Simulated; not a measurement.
# GeSe (singlet): correlated methods under varied settings

What do other methods and options give for GeSe (singlet) at this geometry, and how long do they take?

Program: an electronic-structure code, Gaussian basis. Level of theory: the settings change from run to run. These are calculated values, not measurements.

13 further runs of the same task are left out: 7 that didn't finish, 6 set aside as unsound or not needed.

## 1. What is computed

The geometry is a PBE0/def2-TZVP stationary point (not a proven minimum). No spin-orbit coupling is included. The filled d shell of Ge, Se may be among the frozen orbitals whatever the setting's name suggests; the logs give the count.

2 atoms, charge 0, spin multiplicity 1.

Atoms are counted from 1 here; the program's logs count them from 0.

Bond lengths: Ge1–Se2 2.140 Å.

## 2. BCCD(T) on RHF/cc-pVDZ

The input, in.yaml:

```yaml
crystal:
  periodic: [false, false, false]
  atoms:
    - {symbol: Ge, position_ang: [0.000000, 0.000000, 0.000000]}
    - {symbol: Se, position_ang: [0.000000, 0.000000, 2.140400]}
basis:
  gaussian: {orbitals: cc-pVDZ}
magnetization: {spin_polarized: false}
correlation: {method: bccd_t, electrons: valence}
scf: {lower_state_search: off}
```

Run with:

```sh
> dft run in.yaml --threads 1 --pin off --events-out ev --progress --plain --max-ram 2393MiB
```

Log:

```text
Functional definition: HF
  name "HF"
  cite "Fock, Z. Phys. 61, 126 (1930) doi:10.1007/BF01340294"
  parent pbe
  exchange = exact_x
  correlation = 0
these checks for a lower state are left out or cut short: stability, starts, cluster_reference, orbital_swaps, neighbouring_geometries, increment
657 factors; integrals over basis functions are off by at most 7.3e-4 eV
mean field evaluation 1: about -121774.8258 eV, gradient 1.7e1 eV
mean field evaluation 2: about -121774.8282 eV, gradient 1.7e1 eV
mean field evaluation 4: about -121776.0842 eV, gradient 1.1e0 eV
mean field evaluation 8: about -121776.0942 eV, gradient 6.0e-4 eV
mean field -121776.09420289 eV, -4475.1889191548 hartree, gradient 3.2e-6 eV, S^2 0.000000; 0 other end points of the search recorded, 0 dependent functions left out
18 core orbitals not correlated: weight in the atoms' cores, before any rotation towards them, 1.000 or more for the frozen orbitals, at most 0.000 for the correlated occupied ones
reference -121776.09420289 eV, -4475.1889191548 hartree; 15, 15 occupied and 21, 21 virtual orbitals, 657 factors
second order -5.89995636 eV of doubles, -0.00000000 eV of singles
cycle   1  -6.01735517 eV  change   -1.2e-1 eV  update   1.1e-1
cycle   2  -6.22936621 eV  change   -2.1e-1 eV  update   4.7e-2
cycle   3  -6.31570723 eV  change   -8.6e-2 eV  update   2.7e-2
cycle   4  -6.30577982 eV  change    9.9e-3 eV  update   8.4e-3
cycle   5  -6.30119863 eV  change    4.6e-3 eV  update   2.9e-3
cycle   6  -6.30141472 eV  change   -2.2e-4 eV  update   7.8e-4
cycle   7  -6.30097914 eV  change    4.4e-4 eV  update   2.0e-4
cycle   8  -6.30095401 eV  change    2.5e-5 eV  update   5.4e-5
cycle   9  -6.30095896 eV  change   -5.0e-6 eV  update   1.4e-5
perturbative correction -0.36526105 eV, -0.0134230959 hartree
Total energy: -121782.76042290 eV, -4475.4338982216 hartree
Checks for a lower state left out: stability, starts, cluster_reference, orbital_swaps, neighbouring_geometries, increment
```

It took 3 s on 1 thread of AMD EPYC, shared host.

From the report: correlation -6.6662 eV; largest double amplitude 0.09.

## 3. CCSDT(Q)/B on UHF/cc-pVDZ

The input, in.yaml:

```yaml
crystal:
  periodic: [false, false, false]
  atoms:
    - {symbol: Ge, position_ang: [0.000000, 0.000000, 0.000000]}
    - {symbol: Se, position_ang: [0.000000, 0.000000, 2.140400]}
basis:
  gaussian: {orbitals: cc-pVDZ}
magnetization: {spin_polarized: true, initial_magnetization: 0}
correlation: {method: ccsdt_q_b, electrons: outside_noble_gas, diis_vectors: 12}
```

Launched as before.

Log:

```text
Functional definition: HF
  name "HF"
  cite "Fock, Z. Phys. 61, 126 (1930) doi:10.1007/BF01340294"
  parent pbe
  exchange = exact_x
  correlation = 0
1055 factors; integrals over basis functions are off by at most 1.0e-7 eV
mean field evaluation 1: about -121774.7246 eV, gradient 1.2e1 eV
mean field evaluation 2: about -121774.8007 eV, gradient 1.2e1 eV
mean field evaluation 4: about -121776.0814 eV, gradient 8.2e-1 eV
mean field evaluation 8: about -121776.0943 eV, gradient 3.5e-3 eV
mean field evaluation 16: about -121775.9713 eV, gradient 2.0e-1 eV
mean field evaluation 32: about -121776.0862 eV, gradient 2.1e-1 eV
mean field evaluation 64: about -121773.6236 eV, gradient 6.2e-3 eV
mean field evaluation 96: about -121773.5330 eV, gradient 2.3e0 eV
mean field evaluation 128: about -121772.7594 eV, gradient 7.2e0 eV
mean field evaluation 160: about -121773.0783 eV, gradient 9.8e-2 eV
mean field -121776.09433881 eV, -4475.1889241497 hartree, gradient 1.6e-6 eV, S^2 0.000000; 8 other end points of the search recorded, 0 dependent functions left out
determinant -121776.09433881 eV, -4475.1889241497 hartree, with singles and doubles -121781.58125123 eV, -4475.3905644620 hartree
determinant -121773.62355147 eV, -4475.0981243900 hartree, with singles and doubles -121778.19630734 eV, -4475.2661700687 hartree
determinant -121773.07942661 eV, -4475.0781281701 hartree, with singles and doubles -121778.07194976 eV, -4475.2616000120 hartree
28 core orbitals not correlated: weight in the atoms' cores, before any rotation towards them, 0.999 or more for the frozen orbitals, at most 0.001 for the correlated occupied ones
reference -121776.09433881 eV, -4475.1889241497 hartree; 5, 5 occupied and 21, 21 virtual orbitals, 1055 factors
second order -4.98823505 eV of doubles, -0.00000000 eV of singles
cycle   1  -5.20958724 eV  change   -2.2e-1 eV  update   1.3e-1
cycle   2  -5.52343714 eV  change   -3.1e-1 eV  update   7.6e-2
cycle   3  -5.83017883 eV  change   -3.1e-1 eV  update   3.5e-2
cycle   4  -5.80140488 eV  change    2.9e-2 eV  update   1.2e-2
cycle   5  -5.79580510 eV  change    5.6e-3 eV  update   6.1e-3
cycle   6  -5.80046237 eV  change   -4.7e-3 eV  update   1.6e-3
cycle   7  -5.80046157 eV  change    8.0e-7 eV  update   6.6e-4
cycle   8  -5.80007087 eV  change    3.9e-4 eV  update   2.1e-4
cycle   9  -5.80016977 eV  change   -9.9e-5 eV  update   9.7e-5
cycle  10  -5.80017304 eV  change   -3.3e-6 eV  update   3.6e-5
cycle  11  -5.80015770 eV  change    1.5e-5 eV  update   1.3e-5
cycle  12  -5.80016079 eV  change   -3.1e-6 eV  update   4.6e-6
cycle  13  -5.80016223 eV  change   -1.4e-6 eV  update   1.3e-6
cycle  14  -5.80016178 eV  change    4.5e-7 eV  update   4.6e-7
perturbative correction -0.01681752 eV, -0.0006180326 hartree
Total energy: -121781.91131811 eV, -4475.4026941963 hartree
```

It took 28 s on 1 thread of AMD EPYC, shared host.

From the report: ⟨S²⟩ of the determinant 0.000 (pure singlet: 0.00); correlation -5.8170 eV; T1 0.030; largest double amplitude 0.11.

## 4. CCSDT(Q) on RHF/6-31G

The input, in.yaml:

```yaml
crystal:
  periodic: [false, false, false]
  atoms:
    - {symbol: Ge, position_ang: [0.000000, 0.000000, 0.000000]}
    - {symbol: Se, position_ang: [0.000000, 0.000000, 2.140400]}
basis:
  gaussian: {orbitals: 6-31G}
magnetization: {spin_polarized: false}
hamiltonian: {pseudopotentials: {relativity: scalar}}
correlation: {method: ccsdt_q, electrons: outside_noble_gas}
```

Launched as before.

Log:

```text
Functional definition: HF
  name "HF"
  cite "Fock, Z. Phys. 61, 126 (1930) doi:10.1007/BF01340294"
  parent pbe
  exchange = exact_x
  correlation = 0
856 factors; integrals over basis functions are off by at most 6.3e-8 eV
mean field evaluation 1: about -122836.1960 eV, gradient 2.0e1 eV
mean field evaluation 2: about -122836.2341 eV, gradient 2.0e1 eV
mean field evaluation 4: about -122837.6545 eV, gradient 1.5e0 eV
mean field evaluation 8: about -122837.6639 eV, gradient 1.8e-1 eV
mean field evaluation 16: about -122836.3805 eV, gradient 2.0e1 eV
mean field -122837.66417890 eV, -4514.2008962153 hartree, gradient 1.2e-6 eV, S^2 0.000000; 0 other end points of the search recorded, 0 dependent functions left out
28 core orbitals not correlated: weight in the atoms' cores, before any rotation towards them, 0.997 or more for the frozen orbitals, at most 0.002 for the correlated occupied ones
reference -122837.66417890 eV, -4514.2008962153 hartree; 5, 5 occupied and 25, 25 virtual orbitals, 856 factors
second order -2.86657351 eV of doubles, -0.00000000 eV of singles
cycle   1  -2.85266821 eV  change    1.4e-2 eV  update   1.5e-1
cycle   2  -3.13650573 eV  change   -2.8e-1 eV  update   9.3e-2
cycle   3  -3.32093248 eV  change   -1.8e-1 eV  update   3.0e-2
cycle   4  -3.30340462 eV  change    1.8e-2 eV  update   9.2e-3
cycle   5  -3.30176853 eV  change    1.6e-3 eV  update   3.1e-3
cycle   6  -3.30393466 eV  change   -2.2e-3 eV  update   1.2e-3
cycle   7  -3.30425808 eV  change   -3.2e-4 eV  update   4.9e-4
cycle   8  -3.30398367 eV  change    2.7e-4 eV  update   1.7e-4
cycle   9  -3.30402078 eV  change   -3.7e-5 eV  update   7.7e-5
cycle  10  -3.30405728 eV  change   -3.6e-5 eV  update   2.3e-5
cycle  11  -3.30405742 eV  change   -1.4e-7 eV  update   7.5e-6
cycle  12  -3.30406089 eV  change   -3.5e-6 eV  update   2.2e-6
cycle  13  -3.30406004 eV  change    8.5e-7 eV  update   6.5e-7
perturbative correction -0.00161621 eV, -0.0000593948 hartree
Total energy: -122840.96985515 eV, -4514.3223775769 hartree
Relativity: scalar
```

It took 6.5 s on 1 thread of AMD EPYC, shared host.

From the report: correlation -3.3057 eV; T1 0.032; largest double amplitude 0.11.

## 5. CCSDTQ on UHF/STO-3G

The input, in.yaml:

```yaml
crystal:
  periodic: [false, false, false]
  atoms:
    - {symbol: Ge, position_ang: [0.000000, 0.000000, 0.000000]}
    - {symbol: Se, position_ang: [0.000000, 0.000000, 2.140400]}
basis:
  gaussian: {orbitals: STO-3G}
magnetization: {spin_polarized: true, initial_magnetization: 0}
correlation: {method: ccsdtq, electrons: outside_noble_gas}
output: {forces: true}
```

The command is unchanged.

Log:

```text
Functional definition: HF
  name "HF"
  cite "Fock, Z. Phys. 61, 126 (1930) doi:10.1007/BF01340294"
  parent pbe
  exchange = exact_x
  correlation = 0
426 factors; integrals over basis functions are off by at most 3.5e-8 eV
mean field evaluation 1: about -120416.2116 eV, gradient 1.4e1 eV
mean field evaluation 2: about -120416.2174 eV, gradient 1.4e1 eV
mean field evaluation 4: about -120418.9243 eV, gradient 7.9e-1 eV
mean field evaluation 8: about -120418.9317 eV, gradient 2.8e-6 eV
mean field evaluation 16: about -120418.8810 eV, gradient 5.0e-1 eV
mean field evaluation 32: about -120418.8629 eV, gradient 7.9e-1 eV
mean field evaluation 64: about -120416.4622 eV, gradient 9.1e-4 eV
mean field evaluation 96: about -120416.4607 eV, gradient 3.4e-1 eV
mean field evaluation 128: about -120415.7719 eV, gradient 6.2e-3 eV
mean field -120418.93168212 eV, -4425.3141164343 hartree, gradient 3.0e-6 eV, S^2 0.000000; 8 other end points of the search recorded, 0 dependent functions left out
determinant -120418.93168212 eV, -4425.3141164343 hartree, with singles and doubles -120421.06427555 eV, -4425.3924877974 hartree
determinant -120416.46221360 eV, -4425.2233651403 hartree, with singles and doubles -120417.29849814 eV, -4425.2540980301 hartree
determinant -120415.77191954 eV, -4425.1979973013 hartree, with singles and doubles -120417.29491963 eV, -4425.2539665224 hartree
28 core orbitals not correlated, not the lowest: weight in the atoms' cores, before any rotation towards them, 0.942 or more for the frozen orbitals, at most 0.040 for the correlated occupied ones
reference -120418.93168212 eV, -4425.3141164343 hartree; 5, 5 occupied and 3, 3 virtual orbitals, 426 factors
second order -2.00107489 eV of doubles, -0.00000000 eV of singles
cycle   1  -1.88054268 eV  change    1.2e-1 eV  update   1.7e-1
cycle   2  -2.21520849 eV  change   -3.3e-1 eV  update   1.2e-1
cycle   3  -2.34160960 eV  change   -1.3e-1 eV  update   3.2e-2
cycle   4  -2.37783666 eV  change   -3.6e-2 eV  update   1.2e-2
cycle   5  -2.37304467 eV  change    4.8e-3 eV  update   4.0e-3
cycle   6  -2.37642759 eV  change   -3.4e-3 eV  update   2.1e-3
cycle   7  -2.37655599 eV  change   -1.3e-4 eV  update   4.3e-4
cycle   8  -2.37649273 eV  change    6.3e-5 eV  update   1.2e-4
cycle   9  -2.37667129 eV  change   -1.8e-4 eV  update   4.1e-5
cycle  10  -2.37663542 eV  change    3.6e-5 eV  update   1.4e-5
cycle  11  -2.37665501 eV  change   -2.0e-5 eV  update   7.6e-6
cycle  12  -2.37665693 eV  change   -1.9e-6 eV  update   1.3e-6
cycle  13  -2.37665801 eV  change   -1.1e-6 eV  update   5.5e-7
cycle  14  -2.37665838 eV  change   -3.7e-7 eV  update   2.1e-7
cycle  15  -2.37665845 eV  change   -6.9e-8 eV  update   6.7e-8
the calculation of the forces begins
Total energy: -120421.30834057 eV, -4425.4014570213 hartree
Atom 0 at     0.000000     0.000000     0.000000 Å, force    -0.000000    -0.000000     1.522699 eV/Å
Atom 1 at     0.000000     0.000000     2.140400 Å, force     0.000000    -0.000000    -1.522699 eV/Å
Dipole moment:    -0.000000    -0.000000    -0.298421 e Å
```

It took 78 s on 1 thread of AMD EPYC, shared host; peak memory 0.33 GiB.

From the report: ⟨S²⟩ of the determinant 0.000 (pure singlet: 0.00); correlation -2.3767 eV; T1 0.030; largest double amplitude 0.14.

## 6. The runs in one table

Where basis and cores are those of an earlier RCCSDTQ/cc-pVDZ run (-121781.9164 eV), and the state is the same kind, the miss against it is given.

```
                                 level         correlated  functions   energy (eV)  from RCCSDTQ (meV)   time
                BCCD(T) on RHF/cc-pVDZ            valence         54  -121782.7604                        3 s
             CCSDT(Q)/B on UHF/cc-pVDZ  outside noble gas         54  -121781.9113                 5.1   28 s
CCSDT(Q) on RHF/6-31G (relativity set)  outside noble gas         58  -122840.9699                      6.5 s
                  CCSDTQ on UHF/STO-3G  outside noble gas         36  -120421.3083                       78 s
```

## 7. Summary of results

```
quantity                        value
    runs                            4
quickest  BCCD(T) on RHF/cc-pVDZ, 3 s
 slowest   CCSDTQ on UHF/STO-3G, 78 s
```

**Reading.** Total energies in different bases, with other cores or another treatment of relativity can't be set against each other. CCSDTQ on UHF/STO-3G took 26 times as long as BCCD(T) on RHF/cc-pVDZ; the jobs differ in more than the method.
